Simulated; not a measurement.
# Se on a Si site in Si, part 2 of 3

A defect calculation: Se on a Si site in Si, supercell of 32 sites.

DFT PBE, scalar-relativistic, plane waves, PAW.

### 6 Screening of the host, by linear response

input.yaml reads:

```yaml
crystal:
  lattice:
    - [0.0, 2.7350468771, 2.7350468771]
    - [2.7350468771, 0.0, 2.7350468771]
    - [2.7350468771, 2.7350468771, 0.0]
  atoms:
    - { symbol: Si, position: [0.75, 0.75, 0.75] }
    - { symbol: Si, position: [0.5, 0.5, 0.5] }
basis:
  ecutwfc: 420
kpoints:
  mp_grid: { grid: [8, 8, 8] }
hamiltonian:
  xc: pbe
scf:
  occupations: { method: fixed }
output: {}
phonons:
  method: dfpt
  dielectric: true
  rigid_motions: translations
```

The run is started by

```bash
$ dft run input.yaml --threads 4 --pin off --max-ram 8192MiB --backend cpu --events-out ev --progress --plain --runs-dir out
```

Output:

```text
Warning: RAYON_NUM_THREADS=4 ignored (pool sized by the plan → 4); use --threads N
Engine: dft, x86_64-unknown-linux-gnu
Pseudopotentials: kind: paw
Pseudopotential: Si, paw, valence charge 4, recommended cutoff 420 eV (normal), Si.paw
Functional definition: PBE
  parameter kappa = 0.804
  parameter beta = 0.06672455060314922
  exchange = pbe_x(kappa = kappa, mu = beta*pi^2/3)
  correlation = pbe_c(beta = beta)
Crystal: 2 atoms, lattice volume = 40.919 Å³
Basis set: ecut = 420 eV, 821 PW (Γ), exchange–correlation on 64×64×64 points (8 copies of the dense FFT grid, shifted against one another)
Bands: 8, of which v1, the nominal top of the filled ones, is band 4 counted from 1 (3 counted from 0)
Symmetry: 48 space group operations
k-points: 95 of 512 (irreducible under 4 space group operations, time reversal used)
Non-local potential: Si, projectors of the file, l = 0: 2, l = 1: 2, l = 2: 2
PAW form: soft (Blöchl's): semilocal exchange-correlation on the pseudo side does not see the compensation charge
PAW one-centre angular grid: Si, 110 points (default); XC on 64 Gauss nodes
Initial density: superposition of atomic densities (neutral atoms: chi_scale 0, normalization atom), corrected by the library's trained network
Initial wavefunctions: pseudopotential atomic-orbital guess
Functional: x = pbe(κ = 0.804, μ = 0.2195149727645171), c = pbe(β = 0.06672455060314922)
SCF iter   1: F=—  HF=-1271.616113 eV  |F-HF|=—  |Δ(HF+E_count)|=         —  Δρ=1.24e-3  dr2=3.95e-4  ethr=1.77e-3  ⟨swp⟩=4.3  Hψ=5471  notcnv=0  defer=169
preconditioner: auto → none  [insulator: Δε(μ)=0.647 eV  Ē_g=9.378 eV  n_scr=8 (ndim 8)  ℏωp=16.4 eV  f_vac=0.000  ε∞_Penn≈4.1]
SCF iter   2: F=—  HF=-1271.616449 eV  |F-HF|=—  |Δ(HF+E_count)|=   3.36e-4  Δρ=5.14e-4  dr2=6.10e-5  ethr=4.94e-6  ⟨swp⟩=2.1  Hψ=2021  notcnv=0  defer=180
SCF iter   3: F=—  HF=-1271.616495 eV  |F-HF|=—  |Δ(HF+E_count)|=   4.58e-5  Δρ=9.36e-5  dr2=2.27e-6  ethr=7.62e-7  ⟨swp⟩=2.0  Hψ=1140  notcnv=0  defer=169
SCF iter   4: F=—  HF=-1271.616497 eV  |F-HF|=—  |Δ(HF+E_count)|=   2.17e-6  Δρ=1.22e-5  dr2=4.08e-8  ethr=2.84e-8  ⟨swp⟩=2.0  Hψ=1140  notcnv=0  defer=56
SCF iter   5: F=—  HF=-1271.616497 eV  |F-HF|=—  |Δ(HF+E_count)|=   4.90e-7  Δρ=1.04e-6  dr2=1.68e-10  ethr=5.09e-10  ⟨swp⟩=2.9  Hψ=1161  notcnv=0  defer=26
SCF iter   6: F=-1271.616497 eV  HF=-1271.616497 eV  |F-HF|=2.27e-13  |Δ(HF+E_count)|=  3.77e-10  Δρ=2.68e-8  dr2=2.58e-13  ethr=1.25e-12  ⟨swp⟩=7.6  Hψ=4780  notcnv=0
SCF 1 converged in 6 iterations: F = -1271.616497 eV  dr2 = 2.58e-13
NSCF: frozen V_eff on 34 k-points
DFPT response loops at Γ: preconditioner auto → none (the input reference at scf.mixing.eps_inf says where Resta's filter doesn't serve); β = 0.50; Broyden in place of MSR1
── the response to a field inside a basis, on 8×8×8 k-points: an SCF that follows is theirs, and a resumed run solves both again ──
Bands: 5, of which v1, the nominal top of the filled ones, is band 4 counted from 1 (3 counted from 0)
k-points: 60 of 512 (irreducible under 12 space group operations)
Initial density: handed on by an earlier stage of this run
Initial wavefunctions: pseudopotential atomic-orbital guess (no wavefunctions were taken with the density)
Eigensolver: Dense (60 Hₖ)
SCF iter   1: F=—  HF=-1271.620017 eV  |F-HF|=—  |Δ(HF+E_count)|=         —  Δρ=1.12e-4  dr2=5.61e-6  ethr=1.00e-1
preconditioner: auto → none  [insulator: Δε(μ)=0.852 eV  Ē_g=7.181 eV  n_scr=8 (ndim 8)  ℏωp=16.4 eV  f_vac=0.000  ε∞_Penn≈6.2]
SCF iter   2: F=—  HF=-1271.620017 eV  |F-HF|=—  |Δ(HF+E_count)|=   5.86e-7  Δρ=4.77e-5  dr2=8.75e-7  ethr=7.01e-8
SCF iter   3: F=-1271.620017 eV  HF=-1271.620017 eV  |F-HF|=5.27e-9  |Δ(HF+E_count)|=   5.91e-8  Δρ=4.87e-6  dr2=5.78e-9  ethr=1.09e-8
SCF 1 converged in 3 iterations: F = -1271.620017 eV  dr2 = 5.78e-9
DFPT response loops at Γ: mixed as the last ones told, above
WARN: field response: ε∞ stands inside a basis, on 8×8×8 points; the force constants stand on the 8×8×8 k-mesh, whose period is 11.16 times the interband length at k = (0.0000, 0.0000, 0.0000), direct gap 2.551 eV, under 14: take them and everything formed from them as unconverged, and compare with a denser kpoints.mp_grid
SCF converged after 6 iterations
Free energy (F): -1271.616497 eV
Harris-Foulkes:  -1271.616497 eV  (|F-HF|=2.27e-13)
Internal energy: -1271.616497 eV  (E = F + TS)
E sigma→0 (E₀):  -1271.616497 eV
Fermi energy:    6.005167 eV
--- Per-component energies (eV) ---
  E_band       = 8.031159
  E_kinetic    = 80.156525
  E_local      = -56.161363  (includes V_loc(G=0)·N_el)
  E_nonlocal   = 51.743673
  E_hartree    = 15.187323
  E_xc         = -110.122672
  E_vxc        = -93.154805  (∫ρ·V_xc dr)
  E_paw        = -1025.533991  (= ΣΔE_a)
  E_vpaw       = -4.927527  (= ΣTr[D̂ρ^β])
  E_aug_tail   = 0.000013  (compensation charges beyond the density's cutoff)
  E_ewald      = -226.886004
  E_smearing   = -0.000000  (= −TS)
  E_closure    = 0.000000  (closes the sum)
  Σ components = -1271.616497   (vs F -1271.616497, Δ=0.00e0)
--- Band table (eV; the first three rows and the last of 95) ---
  k-point 0: bands = ["-5.8086", "6.0052", "6.0052", "6.0052", "8.5564", "8.5564", "8.5564", "9.1216"]
  k-point 1: bands = ["-5.6083", "4.4126", "5.7223", "5.7223", "8.4404", "8.9720", "8.9720", "10.5251"]
  k-point 2: bands = ["-5.0242", "2.1175", "5.2593", "5.2593", "7.9566", "9.4903", "9.4903", "12.7442"]
  k-point 94: bands = ["-1.5884", "-1.5884", "2.2449", "2.2449", "10.2743", "10.2743", "10.9285", "10.9285"]
--- Phonons (Γ-DFPT): 1 representative perturbation + reference, on 95 of 512 k-points (Σ response iterations 3) ---
  k mesh reduced under 4 symmetry operations, with k and −k counted as one. Each operation leaves every solved perturbation unchanged. A smaller set is not considered because the run solves the response to a homogeneous field
  ASR residual: 1.196e-6 → 0.000e0 eV/Å²; symmetrization residual: 2.109e-14 eV/Å²
  ASR residual per site (eV/Å²): 1.20e-6 1.20e-6
  Γ frequencies (cm⁻¹): 0.00 0.00 0.00 502.96 502.96 502.96
  ε∞ (high-frequency dielectric tensor):
       12.982324     0.000000    -0.000000
        0.000000    12.982324    -0.000000
       -0.000000    -0.000000    12.982324
  ε⁰ (static dielectric tensor: ions relaxed, cell fixed):
       12.982324     0.000000    -0.000000
        0.000000    12.982324    -0.000000
       -0.000000    -0.000000    12.982324
  ε⁰ − ε∞ (ionic part):
        0.000000    -0.000000    -0.000000
       -0.000000     0.000000     0.000000
       -0.000000     0.000000     0.000000
  softest optical mode at Γ: 502.96 cm⁻¹; the repairs (sum rule, projections) moved no ω² at Γ by more than (0.11 cm⁻¹)²
  Born effective charges Z* (e; rows j = field, columns β = displacement):
    site 0:
        -0.00000    0.00000   -0.00000
         0.00000    0.00000    0.00000
         0.00000   -0.00000   -0.00000
    site 1:
         0.00000    0.00000    0.00000
        -0.00000   -0.00000   -0.00000
        -0.00000    0.00000    0.00000
  Z* charge neutrality: 8.703e-4 e pre-enforcement
  solved inside a basis spanned on kpoints, on 8×8×8 k-points, its susceptibility summed on 12×12×12: ε∞ is read to err by 4.4e-2, Z* by 4.7e-3 e (field_mesh: kpoints solves on kpoints)
  optical modes at Γ without the LO–TO term, one row a degenerate level:
      ω (cm⁻¹)  modes    IR ((D/Å)²/amu)
        502.96      3             0.0000
  optical modes at Γ + LO–TO along q̂ = [1.0000, 0.0000, 0.0000]:
      ω (cm⁻¹)  modes    IR ((D/Å)²/amu)
        502.96      3             0.0000
  optical modes at Γ + LO–TO along q̂ = [0.0000, 1.0000, 0.0000]:
      ω (cm⁻¹)  modes    IR ((D/Å)²/amu)
        502.96      3             0.0000
  optical modes at Γ + LO–TO along q̂ = [0.0000, 0.0000, 1.0000]:
      ω (cm⁻¹)  modes    IR ((D/Å)²/amu)
        502.96      3             0.0000
```

Wall time 22 s (4 threads of Intel Xeon at 2.10GHz (Emerald Rapids), shared host); peak memory 0.46 GiB.

The static tensor (mean 12.98) goes into the defect inputs, where it screens the image charges.

### 7 Host supercell without the defect

input.yaml reads:

```yaml
crystal:
  lattice:
    - [5.4700937543, 5.4700937543, -5.4700937543]
    - [-5.4700937543, 5.4700937543, 5.4700937543]
    - [5.4700937543, -5.4700937543, 5.4700937543]
  atoms:
    - { symbol: Si, position: [0.5, 0.75, 1.0] }
    - { symbol: Si, position: [0.25, 0.75, 0.25] }
    - { symbol: Si, position: [0.0, 0.75, 0.5] }
    - { symbol: Si, position: [0.5, 1.0, 0.75] }
    - { symbol: Si, position: [0.75, 0.75, 0.75] }
    - { symbol: Si, position: [0.25, 1.0, 1.0] }
    - { symbol: Si, position: [0.0, 0.0, 0.25] }
    - { symbol: Si, position: [0.5, 0.25, 0.5] }
    - { symbol: Si, position: [0.75, 0.0, 0.5] }
    - { symbol: Si, position: [0.25, 0.25, 0.75] }
    - { symbol: Si, position: [0.0, 0.25, 0.0] }
    - { symbol: Si, position: [0.5, 0.5, 0.25] }
    - { symbol: Si, position: [0.75, 0.25, 0.25] }
    - { symbol: Si, position: [0.25, 0.5, 0.5] }
    - { symbol: Si, position: [0.0, 0.5, 0.75] }
    - { symbol: Si, position: [0.75, 0.5, 0.0] }
    - { symbol: Si, position: [0.25, 0.5, 0.75] }
    - { symbol: Si, position: [0.0, 0.5, 0.0] }
    - { symbol: Si, position: [0.75, 0.5, 0.25] }
    - { symbol: Si, position: [0.25, 0.75, 0.5] }
    - { symbol: Si, position: [0.5, 0.5, 0.5] }
    - { symbol: Si, position: [0.0, 0.75, 0.75] }
    - { symbol: Si, position: [0.75, 0.75, 0.0] }
    - { symbol: Si, position: [0.25, 0.0, 0.25] }
    - { symbol: Si, position: [0.5, 0.75, 0.25] }
    - { symbol: Si, position: [0.0, 0.0, 0.5] }
    - { symbol: Si, position: [0.75, 0.0, 0.75] }
    - { symbol: Si, position: [0.25, 0.25, 0.0] }
    - { symbol: Si, position: [0.5, 0.0, 0.0] }
    - { symbol: Si, position: [0.0, 0.25, 0.25] }
    - { symbol: Si, position: [0.75, 0.25, 0.5] }
    - { symbol: Si, position: [0.5, 0.25, 0.75] }
basis:
  ecutwfc: 420
  xc_grid: 2
kpoints:
  mp_grid: { grid: [2, 2, 2], shift: [0.5, 0.5, 0.5] }
hamiltonian:
  xc: pbe
scf:
  occupations: { method: gaussian, width: 0.01 }
output:
  forces: true
  stress: true
  eigenvalues: true
  write_density: true
  write_potential: true
  elf: true
  volumetric_format: npy
```

The run is started by

```bash
$ dft run input.yaml --threads 4 --pin off --max-ram 8192MiB --backend cpu --events-out ev --progress --plain --runs-dir out
```

Output:

```text
Warning: RAYON_NUM_THREADS=4 ignored (pool sized by the plan → 4); use --threads N
[... 8 set-up lines as earlier in the session ...]
Crystal: 32 atoms, lattice volume = 654.703 Å³
Basis set: ecut = 420 eV, 12839 PW (Γ), exchange–correlation on 128×128×128 points (8 copies of the dense FFT grid, shifted against one another)
Bands: 96, of which v1, the nominal top of the filled ones, is band 64 counted from 1 (63 counted from 0)
Symmetry: 768 space group operations
Space group: Fd-3m (ITA 227), of the structure as read, at distance tolerance 8.7e-5 Å
k-points: 2 of 8
[... 6 set-up lines as earlier in the session ...]
SCF iter   1: F=—  HF=-20345.848334 eV  |F-HF|=—  |Δ(HF+E_count)|=         —  Δρ=1.24e-3  dr2=6.21e-3  ethr=1.77e-3  ⟨swp⟩=6.0  Hψ=874  notcnv=0  defer=23
preconditioner: auto → Resta (q_TF=auto, 2.079 Å⁻¹)  ε∞=5.4  [insulator: Δε(μ)=1.393 eV  Ē_g=7.841 eV  σ=0.010 eV  W_gap=1.00  n_scr=86 (ndim 8)  ℏωp=16.4 eV  f_vac=0.000  D(μ)=0.00/eV (n_scr^D=0)  ε∞_Penn≈5.4]
SCF iter   2: F=—  HF=-20345.852230 eV  |F-HF|=—  |Δ(HF+E_count)|=   3.90e-3  Δρ=6.31e-4  dr2=1.57e-3  ethr=4.85e-6  ⟨swp⟩=2.5  Hψ=333  notcnv=0  defer=41
SCF iter   3: F=—  HF=-20345.853030 eV  |F-HF|=—  |Δ(HF+E_count)|=   8.00e-4  Δρ=1.12e-4  dr2=7.74e-5  ethr=1.23e-6  ⟨swp⟩=3.0  Hψ=297  notcnv=0  defer=41
SCF iter   4: F=—  HF=-20345.852664 eV  |F-HF|=—  |Δ(HF+E_count)|=   3.66e-4  Δρ=3.08e-5  dr2=9.81e-6  ethr=6.05e-8  ⟨swp⟩=1.0  Hψ=151  notcnv=0  defer=41
SCF iter   5: F=—  HF=-20345.852666 eV  |F-HF|=—  |Δ(HF+E_count)|=   2.26e-6  Δρ=5.96e-6  dr2=1.28e-7  ethr=7.66e-9  ⟨swp⟩=3.5  Hψ=279  notcnv=0  defer=41
SCF iter   6: F=-20345.852666 eV  HF=-20345.852666 eV  |F-HF|=3.52e-9  |Δ(HF+E_count)|=   1.57e-7  Δρ=1.89e-6  dr2=1.86e-8  ethr=7.81e-11  ⟨swp⟩=15.5  Hψ=1371  notcnv=0
SCF 1 converged in 6 iterations: F = -20345.852666 eV  dr2 = 1.86e-8
SCF converged after 6 iterations
Free energy (F): -20345.852666 eV
Harris-Foulkes:  -20345.852666 eV  (|F-HF|=3.52e-9)
Internal energy: -20345.852666 eV  (E = F + TS)
E sigma→0 (E₀):  -20345.852666 eV
Fermi energy:    5.957421 eV
--- Per-component energies (eV) ---
  E_band       = 128.609046
  E_kinetic    = 1282.638832
  E_local      = -898.819089  (includes V_loc(G=0)·N_el)
  E_nonlocal   = 827.977242
  E_hartree    = 243.106749
  E_xc         = -1762.009743
  E_vxc        = -1490.535043  (∫ρ·V_xc dr)
  E_paw        = -16408.570796  (= ΣΔE_a)
  E_vpaw       = -78.863695  (= ΣTr[D̂ρ^β])
  E_aug_tail   = 0.000204  (compensation charges beyond the density's cutoff)
  E_ewald      = -3630.176065
  E_smearing   = -0.000000  (= −TS)
  E_closure    = -0.000000  (closes the sum)
  Σ components = -20345.852666   (vs F -20345.852666, Δ=0.00e0)
--- Forces (eV/Å), atoms counted from 1 ---
  atom   1  Si    -0.00000000     0.00000000     0.00000000
  atom   2  Si     0.00000000    -0.00000000     0.00000000
  atom   3  Si     0.00000000     0.00000000     0.00000000
  atom   4  Si    -0.00000000     0.00000000     0.00000000
  atom   5  Si    -0.00000000     0.00000000     0.00000000
  atom   6  Si    -0.00000000     0.00000000     0.00000000
  atom   7  Si    -0.00000000     0.00000000     0.00000000
  atom   8  Si    -0.00000000     0.00000000     0.00000000
  atom   9  Si    -0.00000000     0.00000000     0.00000000
  atom  10  Si     0.00000000    -0.00000000     0.00000000
  atom  11  Si     0.00000000     0.00000000     0.00000000
  atom  12  Si    -0.00000000    -0.00000000     0.00000000
  atom  13  Si    -0.00000000     0.00000000     0.00000000
  atom  14  Si     0.00000000    -0.00000000     0.00000000
  atom  15  Si    -0.00000000     0.00000000     0.00000000
  atom  16  Si     0.00000000    -0.00000000     0.00000000
  atom  17  Si    -0.00000000    -0.00000000     0.00000000
  atom  18  Si    -0.00000000    -0.00000000    -0.00000000
  atom  19  Si    -0.00000000    -0.00000000     0.00000000
  atom  20  Si    -0.00000000     0.00000000     0.00000000
  atom  21  Si    -0.00000000     0.00000000     0.00000000
  atom  22  Si     0.00000000     0.00000000    -0.00000000
  atom  23  Si    -0.00000000    -0.00000000     0.00000000
  atom  24  Si     0.00000000    -0.00000000    -0.00000000
  atom  25  Si    -0.00000000    -0.00000000     0.00000000
  atom  26  Si     0.00000000     0.00000000    -0.00000000
  atom  27  Si    -0.00000000    -0.00000000     0.00000000
  atom  28  Si     0.00000000    -0.00000000    -0.00000000
  atom  29  Si    -0.00000000     0.00000000    -0.00000000
  atom  30  Si     0.00000000     0.00000000     0.00000000
  atom  31  Si     0.00000000     0.00000000    -0.00000000
  atom  32  Si    -0.00000000     0.00000000    -0.00000000
  max |Σ_I F_I| component: 1.28e-26 eV/Å
--- Stress (GPa, compression-positive) ---
        0.041196       0.000000       0.000000
        0.000000       0.041196       0.000000
        0.000000       0.000000       0.041196
  P = ⅓ Tr σ = 0.0412 GPa (0.412 kbar)
--- Band table (eV) ---
  k-point 0: bands = ["-5.0234", "-5.0234", "-5.0234", "-5.0234", "-3.1457", "-3.1457", "-3.1457", "-3.1457", "-3.1457", "-3.1457", "-3.1457", "-3.1457", "-3.1457", "-3.1457", "-3.1457", "-3.1457", "-0.3190", "-0.3190", "-0.3190", "-0.3190", "-0.3190", "-0.3190", "-0.3190", "-0.3190", "-0.3190", "-0.3190", "-0.3190", "-0.3190", "2.1183", "2.1183", "2.1183", "2.1183", "2.5435", "2.5435", "2.5435", "2.5435", "2.5435", "2.5435", "2.5435", "2.5435", "2.5435", "2.5435", "2.5435", "2.5435", "3.8455", "3.8455", "3.8455", "3.8455", "3.8455", "3.8455", "3.8455", "3.8455", "3.8455", "3.8455", "3.8455", "3.8455", "5.2601", "5.2601", "5.2601", "5.2601", "5.2601", "5.2601", "5.2601", "5.2601", "7.5456", "7.5456", "7.5456", "7.5456", "7.5456", "7.5456", "7.5456", "7.5456", "7.5456", "7.5456", "7.5456", "7.5456", "7.9575", "7.9575", "7.9575", "7.9575", "9.4908", "9.4908", "9.4908", "9.4908", "9.4908", "9.4908", "9.4908", "9.4908", "10.4348", "10.4348", "10.4348", "10.4348", "10.4348", "10.4348", "10.4348", "10.4348"]
  k-point 1: bands = ["-5.5399", "-4.5038", "-4.5038", "-4.5038", "-4.5038", "-3.6811", "-3.6811", "-3.6811", "-3.6811", "-3.4582", "-2.7557", "-2.7557", "-2.7557", "-2.7557", "-1.6682", "-1.6682", "-1.6682", "-1.6682", "-0.5140", "-0.5140", "-0.5140", "-0.5140", "-0.2912", "-0.2912", "-0.2912", "-0.2912", "0.2913", "1.7354", "1.7354", "1.7354", "1.7354", "1.8765", "1.8765", "1.8765", "1.8765", "2.6670", "2.6670", "2.6670", "2.6670", "3.3536", "3.3536", "3.3536", "3.3536", "3.4527", "3.4527", "3.4804", "3.4804", "3.4804", "3.4804", "3.5842", "3.5842", "3.5842", "3.5842", "4.6049", "4.6049", "4.6049", "4.6049", "4.6512", "4.7624", "4.7624", "4.7624", "4.7624", "5.2189", "5.2189", "6.6547", "7.5808", "7.9901", "7.9901", "7.9901", "7.9901", "8.0167", "8.3124", "8.3124", "8.3124", "8.3124", "8.4454", "8.4454", "8.4454", "8.4454", "8.8676", "8.8676", "8.8676", "8.8676", "9.6103", "9.6103", "9.6103", "9.6103", "9.6720", "9.6720", "9.8247", "9.8247", "9.8247", "9.8247", "9.8657", "9.8657", "9.8657"]
```

Wall time 37 s (4 threads of Intel Xeon at 2.10GHz (Emerald Rapids), shared host); peak memory 1.1 GiB.

Density in a lattice plane of the grid's cell (edges 9.47 and 9.47 Å, at 0.000 of the third edge), which holds Si.

Values in e/Å³, 12 rows by 12 columns:
```
0.03 0.10 0.35 0.31 0.26 0.35 0.55 0.26 0.06 0.06 0.10 0.06
0.03 0.06 0.10 0.06 0.06 0.26 0.55 0.35 0.26 0.31 0.35 0.10
0.02 0.03 0.03 0.02 0.06 0.31 0.05 0.55 0.55 0.05 0.31 0.06
0.06 0.10 0.06 0.03 0.10 0.35 0.31 0.26 0.35 0.55 0.26 0.06
0.31 0.35 0.10 0.03 0.06 0.10 0.06 0.06 0.26 0.55 0.35 0.26
0.05 0.31 0.06 0.02 0.03 0.03 0.02 0.06 0.31 0.05 0.55 0.55
0.55 0.26 0.06 0.06 0.10 0.06 0.03 0.10 0.35 0.31 0.26 0.35
0.55 0.35 0.26 0.31 0.35 0.10 0.03 0.06 0.10 0.06 0.06 0.26
0.05 0.55 0.55 0.05 0.31 0.06 0.02 0.03 0.03 0.02 0.06 0.31
0.31 0.26 0.35 0.55 0.26 0.06 0.06 0.10 0.06 0.03 0.10 0.35
0.06 0.06 0.26 0.55 0.35 0.26 0.31 0.35 0.10 0.03 0.06 0.10
0.02 0.06 0.31 0.05 0.55 0.55 0.05 0.31 0.06 0.02 0.03 0.03
```
Columns run along the first of these edges and rows up along the second, over one cell in 12 and 12 even steps from the bottom left corner. Atoms in the plane (fractional): Si at (0.50, 0.75), Si at (0.25, 0.00), Si at (1.00, 0.25), Si at (0.75, 0.50), Si at (0.25, 0.25), Si at (1.00, 0.50), Si at (0.75, 0.75), Si at (0.50, 1.00).

ELF in the same plane.

Ten even steps from '0' (0.01) to '9' (0.96):
```
002553269973566300000000
002565456679997421234310
001343212479997665456520
000000000366537996235520
000000001442539993524410
000000002553269973566300
234310002565456679997421
456520001343212479997665
235520000000000366537996
524410000000001442539993
566300000000002553269973
997421234310002565456679
997665456520001343212479
537996235520000000000366
539993524410000000001442
269973566300000000002553
456679997421234310002565
212479997665456520001343
000366537996235520000000
001442539993524410000000
```
Columns run along the first of these edges and rows up along the second, over one cell in 24 and 20 even steps from the bottom left corner. Atoms in the plane (fractional): Si at (0.50, 0.75), Si at (0.25, 0.00), Si at (1.00, 0.25), Si at (0.75, 0.50), Si at (0.25, 0.25), Si at (1.00, 0.50), Si at (0.75, 0.75), Si at (0.50, 1.00).

Both are smooth fields of the valence electrons: close to the nuclei they are not physical.

Maxima of ELF outside the ion cores: 0.96 on the Si–Si line, 1.2 Å from Si.

The supercell's rows, in vectors of the relaxed cell: -1 -1 3; 3 -1 -1; -1 3 -1.

### 8 Setting up the defect

The atom at (0.500, 0.750, 0.000) of the supercell is replaced. The other atoms start on their ideal sites.

(Continued in part 3 of 3.)
